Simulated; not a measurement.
# CHGeN (triplet): correlated methods under varied settings at a displaced geometry (v2)

What do other methods and options give for CHGeN (triplet) at this geometry, and how long do they take?

The runs use an electronic-structure code, Gaussian basis; the settings change from run to run.

23 further runs of the same task are left out: 8 that didn't finish, 15 set aside as unsound or not needed.

## 1. The system

The geometry is a PBE0/def2-TZVP stationary point (not a proven minimum) with its atoms shifted at random (size 0.100 Å). No spin-orbit coupling is included. The filled d shell of Ge may be among the frozen orbitals whatever the setting's name suggests; the logs give the count.

4 atoms, charge 0, spin multiplicity 3.

Atoms are counted from 1 here; the program's logs count them from 0.

Bond lengths: C1–N2 1.250 Å, C1–Ge3 2.109 Å, N2–Ge3 2.249 Å, N2–H4 0.990 Å. Angles: N2–C1–Ge3 79.6°, C1–N2–Ge3 67.3°, C1–N2–H4 128.4°, Ge3–N2–H4 158.5°, C1–Ge3–N2 33.1°.

## 2. HF/cc-pVDZ

The input, in.yaml:

```yaml
crystal:
  periodic: [false, false, false]
  atoms:
    - {symbol: C, position_ang: [0.087546, -0.767841, 1.374433]}
    - {symbol: N, position_ang: [-0.077328, 0.443597, 1.632516]}
    - {symbol: Ge, position_ang: [-0.000708, 0.028684, -0.576540]}
    - {symbol: H, position_ang: [0.082401, 0.918072, 2.486093]}
basis:
  gaussian: {orbitals: cc-pVDZ}
magnetization: {spin_polarized: false, initial_magnetization: 2}
hamiltonian: {xc: hf}
output: {orbitals: {seedname: orbitals}}
```

On the command line:

```console
dft run in.yaml --threads 1 --pin off --events-out ev --progress --plain --max-ram 2393MiB
```

Output:

```text
Functional definition: HF
  name "HF"
  cite "Fock, Z. Phys. 61, 126 (1930) doi:10.1007/BF01340294"
  parent pbe
  exchange = exact_x
  correlation = 0
643 factors; integrals over basis functions are off by at most 8.7e-4 eV
mean field evaluation 1: about -58995.3433 eV, gradient 2.3e1 eV
mean field evaluation 2: about -58995.3461 eV, gradient 2.3e1 eV
mean field evaluation 4: about -58997.5092 eV, gradient 2.9e0 eV
mean field evaluation 8: about -58997.6619 eV, gradient 1.9e-1 eV
mean field evaluation 16: about -58996.9672 eV, gradient 3.3e0 eV
mean field evaluation 32: about -58997.2697 eV, gradient 2.0e0 eV
mean field evaluation 64: about -58997.6413 eV, gradient 6.7e-1 eV
mean field -58997.66397086 eV, -2168.1241608763 hartree, gradient 2.7e-5 eV, S^2 2.000000; 2 other end points of the search recorded, 0 dependent functions left out
reference -58997.66397086 eV, -2168.1241608763 hartree; 24, 22 occupied and 36, 38 virtual orbitals, 643 factors
Total energy: -58997.66397086 eV, -2168.1241608763 hartree
```

It took 1.6 s on 1 thread of Arm Neoverse V2, shared host.

## 3. CCSD on UHF/def2-SVP

in.yaml: that of step 2 with these lines changed.

```diff
@@ -8,5 +8,4 @@
 basis:
-  gaussian: {orbitals: cc-pVDZ}
-magnetization: {spin_polarized: false, initial_magnetization: 2}
-hamiltonian: {xc: hf}
-output: {orbitals: {seedname: orbitals}}
+  gaussian: {orbitals: def2-SVP}
+magnetization: {spin_polarized: true, initial_magnetization: 2}
+correlation: {method: ccsd, electrons: outside_noble_gas}
```

The command is unchanged.

Output (excerpt; [...] marks lines left out):

```text
Functional definition: HF
  name "HF"
  cite "Fock, Z. Phys. 61, 126 (1930) doi:10.1007/BF01340294"
  parent pbe
[...]
656 factors; integrals over basis functions are off by at most 1.2e-3 eV
[...]
mean field -58989.31147455 eV, -2167.8172122984 hartree, gradient 2.1e-6 eV, S^2 2.062156; 6 other end points of the search recorded, 0 dependent functions left out
determinant -58989.31147455 eV, -2167.8172122984 hartree, with singles and doubles -58998.98760547 eV, -2168.1728035510 hartree
determinant -58988.04939913 eV, -2167.7708318821 hartree, with singles and doubles -58997.67608175 eV, -2168.1246059432 hartree
determinant -58986.34480727 eV, -2167.7081892868 hartree, with singles and doubles -58996.17748718 eV, -2168.0695336085 hartree
16 core orbitals not correlated: weight in the atoms' cores, before any rotation towards them, 0.999 or more for the frozen orbitals, at most 0.001 for the correlated occupied ones
reference -58989.31147455 eV, -2167.8172122984 hartree; 8, 6 occupied and 41, 43 virtual orbitals, 656 factors
second order -8.91441512 eV of doubles, -0.00000000 eV of singles
cycle   1  -9.67617325 eV  change   -4.2e-5 eV  update   3.0e-3
[...]
cycle  11  -9.67829222 eV  change    2.4e-6 eV  update   9.5e-6
Total energy: -58998.98976677 eV, -2168.1728829772 hartree
```

Run time: 9 s. Hardware: 1 thread of Arm Neoverse V2, shared host.

From the report: ⟨S²⟩ of the determinant 2.062 (pure triplet: 2.00); correlation -9.6783 eV; T1 0.030; largest double amplitude 0.07.

## 4. CASCI(6,4)/STO-3G

in.yaml: that of step 3 with these lines changed.

```diff
@@ -8,4 +8,5 @@
 basis:
-  gaussian: {orbitals: def2-SVP}
-magnetization: {spin_polarized: true, initial_magnetization: 2}
-correlation: {method: ccsd, electrons: outside_noble_gas}
+  gaussian: {orbitals: STO-3G}
+magnetization: {spin_polarized: false, initial_magnetization: 2}
+correlation: {active_space: {window: {electrons: 6, orbitals: 4}, fixed_orbitals: true}}
+output: {forces: true}
```

Launched as before.

Output (excerpt; [...] marks lines left out):

```text
Functional definition: HF
  name "HF"
  cite "Fock, Z. Phys. 61, 126 (1930) doi:10.1007/BF01340294"
  parent pbe
[...]
325 factors; integrals over basis functions are off by at most 3.2e-5 eV
[...]
mean field -58321.89851185 eV, -2143.2902383080 hartree, gradient 1.2e-6 eV, S^2 2.000000; 2 other end points of the search recorded, 0 dependent functions left out
reference -58321.89851185 eV, -2143.2902383080 hartree; 24, 22 occupied and 5, 7 virtual orbitals, 325 factors
state -58321.90325374 eV, -2143.2904125691 hartree
[...]
Total energy: -58321.90325374 eV, -2143.2904125691 hartree
Atom 0 at     0.087546    -0.767841     1.374433 Å, force     0.105709    -0.933709    -1.611583 eV/Å
Atom 1 at    -0.077328     0.443597     1.632516 Å, force    -0.206420     0.190773    -3.414877 eV/Å
Atom 2 at    -0.000708     0.028684    -0.576540 Å, force    -0.086514    -0.384407     2.569045 eV/Å
Atom 3 at     0.082401     0.918072     2.486093 Å, force     0.187226     1.127343     2.457415 eV/Å
Dipole moment:     0.056652     0.134440     0.090100 e Å
```

Run time: 0.42 s. Hardware: 1 thread of Arm Neoverse V2, shared host.

From the report: 16 determinants; active occupations 2.00, 2.00, 1.00, 1.00.

## 5. CCSD on ROHF/cc-pVDZ

in.yaml: that of step 4 with these lines changed.

```diff
@@ -8,5 +8,6 @@
 basis:
-  gaussian: {orbitals: STO-3G}
+  gaussian: {orbitals: cc-pVDZ}
 magnetization: {spin_polarized: false, initial_magnetization: 2}
-correlation: {active_space: {window: {electrons: 6, orbitals: 4}, fixed_orbitals: true}}
+correlation: {method: ccsd, electrons: outside_noble_gas}
+scf: {lower_state_search: light}
 output: {forces: true}
```

Launched as before.

Output (excerpt; [...] marks lines left out):

```text
Functional definition: HF
  name "HF"
  cite "Fock, Z. Phys. 61, 126 (1930) doi:10.1007/BF01340294"
  parent pbe
[...]
643 factors; integrals over basis functions are off by at most 8.7e-4 eV
[...]
mean field -58997.66397086 eV, -2168.1241608763 hartree, gradient 2.3e-6 eV, S^2 2.000000; 5 other end points of the search recorded, 0 dependent functions left out
[...]
determinant -58997.66397086 eV, -2168.1241608763 hartree, with singles and doubles -59007.60159916 eV, -2168.4893619802 hartree
determinant -58996.42707460 eV, -2168.0787057771 hartree, with singles and doubles -59006.29776906 eV, -2168.4414471078 hartree
16 core orbitals not correlated: weight in the atoms' cores, before any rotation towards them, 0.999 or more for the frozen orbitals, at most 0.001 for the correlated occupied ones
reference -58997.66397086 eV, -2168.1241608763 hartree; 8, 6 occupied and 36, 38 virtual orbitals, 643 factors
second order -9.12731890 eV of doubles, -0.12730030 eV of singles
cycle   1  -9.93717776 eV  change    4.5e-4 eV  update   3.2e-3
[...]
cycle  15  -9.93872621 eV  change   -2.5e-7 eV  update   3.6e-7
[...]
Total energy: -59007.60269707 eV, -2168.4894023277 hartree
Atom 0 at     0.087546    -0.767841     1.374433 Å, force    -0.020968    -0.357943     0.304510 eV/Å
Atom 1 at    -0.077328     0.443597     1.632516 Å, force    -0.019271    -0.727557    -1.175359 eV/Å
Atom 2 at    -0.000708     0.028684    -0.576540 Å, force    -0.063786     0.158175    -0.551172 eV/Å
Atom 3 at     0.082401     0.918072     2.486093 Å, force     0.104025     0.927325     1.422020 eV/Å
Dipole moment:     0.037214     0.263631     0.267293 e Å
```

Wall time 10 s (1 thread of Arm Neoverse V2, shared host).

From the report: correlation -9.9387 eV; T1 0.033; largest double amplitude 0.06.

## 6. BCCD on UHF/6-31G

The input, in.yaml:

```yaml
crystal:
  periodic: [false, false, false]
  atoms:
    - {symbol: C, position_ang: [0.087546, -0.767841, 1.374433]}
    - {symbol: N, position_ang: [-0.077328, 0.443597, 1.632516]}
    - {symbol: Ge, position_ang: [-0.000708, 0.028684, -0.576540]}
    - {symbol: H, position_ang: [0.082401, 0.918072, 2.486093]}
basis:
  gaussian: {orbitals: 6-31G}
magnetization: {spin_polarized: true, initial_magnetization: 2}
correlation: {method: bccd, electrons: outside_noble_gas}
```

The command is unchanged.

Output (excerpt; [...] marks lines left out):

```text
Functional definition: HF
  name "HF"
  cite "Fock, Z. Phys. 61, 126 (1930) doi:10.1007/BF01340294"
  parent pbe
[...]
541 factors; integrals over basis functions are off by at most 5.4e-4 eV
[...]
mean field -58988.19509266 eV, -2167.7761860207 hartree, gradient 4.3e-6 eV, S^2 2.044136; 6 other end points of the search recorded, 0 dependent functions left out
determinant -58988.19509266 eV, -2167.7761860207 hartree, with singles and doubles -58994.69748872 eV, -2168.0151446684 hartree
determinant -58986.89652670 eV, -2167.7284646019 hartree, with singles and doubles -58993.34138167 eV, -2167.9653086533 hartree
determinant -58985.24623910 eV, -2167.6678176511 hartree, with singles and doubles -58991.91955609 eV, -2167.9130575270 hartree
16 core orbitals not correlated: weight in the atoms' cores, before any rotation towards them, 0.998 or more for the frozen orbitals, at most 0.002 for the correlated occupied ones
reference -58988.19509266 eV, -2167.7761860207 hartree; 8, 6 occupied and 25, 27 virtual orbitals, 541 factors
second order -5.93565813 eV of doubles, -0.00000000 eV of singles
cycle   1  -6.45729805 eV  change    4.5e-2 eV  update   2.1e-2
[...]
cycle  12  -6.46185551 eV  change    1.0e-5 eV  update   1.4e-5
Total energy: -58994.65694818 eV, -2168.0136548309 hartree
```

Wall time 4.1 s (1 thread of Arm Neoverse V2, shared host).

From the report: ⟨S²⟩ of the determinant 2.044 (pure triplet: 2.00); correlation -6.4619 eV; largest double amplitude 0.05.

## 7. CCSD on ROHF/cc-pVDZ

in.yaml: that of step 6 with these lines changed.

```diff
@@ -8,4 +8,6 @@
 basis:
-  gaussian: {orbitals: 6-31G}
-magnetization: {spin_polarized: true, initial_magnetization: 2}
-correlation: {method: bccd, electrons: outside_noble_gas}
+  gaussian: {orbitals: cc-pVDZ}
+magnetization: {spin_polarized: false, initial_magnetization: 2}
+hamiltonian: {pseudopotentials: {relativity: none}}
+correlation: {method: ccsd, electrons: outside_noble_gas}
+accuracy: high
```

Launched as before.

Output (excerpt; [...] marks lines left out):

```text
Functional definition: HF
  name "HF"
  cite "Fock, Z. Phys. 61, 126 (1930) doi:10.1007/BF01340294"
  parent pbe
[...]
1283 factors; integrals over basis functions are off by at most 4.4e-9 eV
[...]
mean field -58997.66408619 eV, -2168.1241651146 hartree, gradient 2.6e-8 eV, S^2 2.000000; 5 other end points of the search recorded, 0 dependent functions left out
[...]
determinant -58997.66408619 eV, -2168.1241651146 hartree, with singles and doubles -59007.60170761 eV, -2168.4893659656 hartree
determinant -58996.42719130 eV, -2168.0787100656 hartree, with singles and doubles -59006.29787964 eV, -2168.4414511714 hartree
16 core orbitals not correlated: weight in the atoms' cores, before any rotation towards them, 0.999 or more for the frozen orbitals, at most 0.001 for the correlated occupied ones
reference -58997.66408619 eV, -2168.1241651146 hartree; 8, 6 occupied and 36, 38 virtual orbitals, 1283 factors
second order -9.12732783 eV of doubles, -0.12730031 eV of singles
cycle   1  -9.93717023 eV  change    4.5e-4 eV  update   3.2e-3
[...]
cycle  26  -9.93871830 eV  change  -6.8e-10 eV  update   1.6e-9
Total energy: -59007.60280449 eV, -2168.4894062754 hartree
```

It took 11 s on 1 thread of Arm Neoverse V2, shared host.

From the report: correlation -9.9387 eV; T1 0.033; largest double amplitude 0.06.

## 8. CISDT/STO-3G

in.yaml: that of step 7 with these lines changed.

```diff
@@ -8,6 +8,4 @@
 basis:
-  gaussian: {orbitals: cc-pVDZ}
+  gaussian: {orbitals: STO-3G}
 magnetization: {spin_polarized: false, initial_magnetization: 2}
-hamiltonian: {pseudopotentials: {relativity: none}}
-correlation: {method: ccsd, electrons: outside_noble_gas}
-accuracy: high
+correlation: {active_space: {ras: {orbitals: [11, 2, 5], electrons: 24, max_holes: 3, max_particles: 3}, fixed_orbitals: true}}
```

The command is unchanged.

Output:

```text
Functional definition: HF
  name "HF"
  cite "Fock, Z. Phys. 61, 126 (1930) doi:10.1007/BF01340294"
  parent pbe
  exchange = exact_x
  correlation = 0
325 factors; integrals over basis functions are off by at most 3.2e-5 eV
mean field evaluation 1: about -58321.2101 eV, gradient 7.6e0 eV
mean field evaluation 2: about -58321.2694 eV, gradient 7.5e0 eV
mean field evaluation 4: about -58321.8149 eV, gradient 2.0e0 eV
mean field evaluation 8: about -58321.8990 eV, gradient 5.3e-2 eV
mean field evaluation 16: about -58321.8956 eV, gradient 5.1e-1 eV
mean field -58321.89851185 eV, -2143.2902383080 hartree, gradient 1.2e-6 eV, S^2 2.000000; 2 other end points of the search recorded, 0 dependent functions left out
reference -58321.89851185 eV, -2143.2902383080 hartree; 24, 22 occupied and 5, 7 virtual orbitals, 325 factors
state -58326.24463427 eV, -2143.4499553609 hartree
Total energy: -58326.24463427 eV, -2143.4499553609 hartree
```

It took 3.6 s on 1 thread of Arm Neoverse V2, shared host.

From the report: 507,644 determinants.

## 9. BCCD on UHF/def2-SVP

The input, in.yaml:

```yaml
crystal:
  periodic: [false, false, false]
  atoms:
    - {symbol: C, position_ang: [0.087546, -0.767841, 1.374433]}
    - {symbol: N, position_ang: [-0.077328, 0.443597, 1.632516]}
    - {symbol: Ge, position_ang: [-0.000708, 0.028684, -0.576540]}
    - {symbol: H, position_ang: [0.082401, 0.918072, 2.486093]}
basis:
  gaussian: {orbitals: def2-SVP}
magnetization: {spin_polarized: true, initial_magnetization: 2}
correlation: {method: bccd, electrons: outside_noble_gas, diis_vectors: 12}
accuracy: high
```

The command is unchanged.

Output (excerpt; [...] marks lines left out):

```text
Functional definition: HF
  name "HF"
  cite "Fock, Z. Phys. 61, 126 (1930) doi:10.1007/BF01340294"
  parent pbe
[...]
1332 factors; integrals over basis functions are off by at most 4.4e-9 eV
[...]
mean field -58989.31157971 eV, -2167.8172161630 hartree, gradient 3.9e-8 eV, S^2 2.062157; 6 other end points of the search recorded, 0 dependent functions left out
determinant -58989.31157971 eV, -2167.8172161630 hartree, with singles and doubles -58998.98771115 eV, -2168.1728074344 hartree
determinant -58988.04950310 eV, -2167.7708357030 hartree, with singles and doubles -58997.67618776 eV, -2168.1246098390 hartree
determinant -58986.34491957 eV, -2167.7081934137 hartree, with singles and doubles -58996.17764550 eV, -2168.0695394266 hartree
16 core orbitals not correlated: weight in the atoms' cores, before any rotation towards them, 0.999 or more for the frozen orbitals, at most 0.001 for the correlated occupied ones
reference -58989.31157971 eV, -2167.8172161630 hartree; 8, 6 occupied and 41, 43 virtual orbitals, 1332 factors
second order -8.91442841 eV of doubles, -0.00000000 eV of singles
cycle   1  -9.63151913 eV  change    4.5e-2 eV  update   1.8e-2
[...]
cycle  28  -9.63953111 eV  change   -1.4e-9 eV  update   1.7e-9
Total energy: -58998.95111082 eV, -2168.1714623972 hartree
```

Run time: 19 s. Hardware: 1 thread of Arm Neoverse V2, shared host; peak memory 0.38 GiB.

From the report: ⟨S²⟩ of the determinant 2.062 (pure triplet: 2.00); correlation -9.6395 eV; largest double amplitude 0.06.

## 10. MP2 on ROHF/cc-pVDZ

in.yaml: that of step 9 with these lines changed.

```diff
@@ -8,5 +8,5 @@
 basis:
-  gaussian: {orbitals: def2-SVP}
-magnetization: {spin_polarized: true, initial_magnetization: 2}
-correlation: {method: bccd, electrons: outside_noble_gas, diis_vectors: 12}
+  gaussian: {orbitals: cc-pVDZ}
+magnetization: {spin_polarized: false, initial_magnetization: 2}
+correlation: {method: mp2, electrons: valence}
 accuracy: high
```

Launched as before.

Output (excerpt; [...] marks lines left out):

```text
Functional definition: HF
  name "HF"
  cite "Fock, Z. Phys. 61, 126 (1930) doi:10.1007/BF01340294"
  parent pbe
[...]
1283 factors; integrals over basis functions are off by at most 4.4e-9 eV
[...]
mean field -58997.66408619 eV, -2168.1241651146 hartree, gradient 2.6e-8 eV, S^2 2.000000; 4 other end points of the search recorded, 0 dependent functions left out
[...]
11 core orbitals not correlated: weight in the atoms' cores, before any rotation towards them, 1.000 or more for the frozen orbitals, at most 0.000 for the correlated occupied ones
reference -58997.66408619 eV, -2168.1241651146 hartree; 13, 11 occupied and 36, 38 virtual orbitals, 1283 factors
second order -9.59134195 eV of doubles, -0.13127098 eV of singles
Total energy: -59007.38669913 eV, -2168.4814645497 hartree
```

Run time: 3.5 s. Hardware: 1 thread of Arm Neoverse V2, shared host.

## 11. All runs side by side


```tsv
level	correlated	functions	energy (eV)	from UCCSDT(Q) (meV)	time
HF/cc-pVDZ		60	-58997.6640	10458.2	1.6 s
CCSD on UHF/def2-SVP	outside noble gas	65	-58998.9898		9 s
CASCI(6,4)/STO-3G		29	-58321.9033		0.42 s
CCSD on ROHF/cc-pVDZ	outside noble gas	60	-59007.6027	519.4	10 s
BCCD on UHF/6-31G	outside noble gas	49	-58994.6569		4.1 s
CCSD on ROHF/cc-pVDZ	outside noble gas	60	-59007.6028		11 s
CISDT/STO-3G	valence	29	-58326.2446		3.6 s
BCCD on UHF/def2-SVP	outside noble gas	65	-58998.9511		19 s
MP2 on ROHF/cc-pVDZ	valence	60	-59007.3867		3.5 s
```

## 12. Outcome

```
quantity                       value
    runs                           9
quickest   CASCI(6,4)/STO-3G, 0.42 s
 slowest  BCCD on UHF/def2-SVP, 19 s
```

Total energies in different bases, with other cores or another treatment of relativity can't be set against each other. BCCD on UHF/def2-SVP took 45 times as long as CASCI(6,4)/STO-3G; the jobs differ in more than the method. Hartree-Fock, CASSCF and CASCI lack dynamic correlation by design.
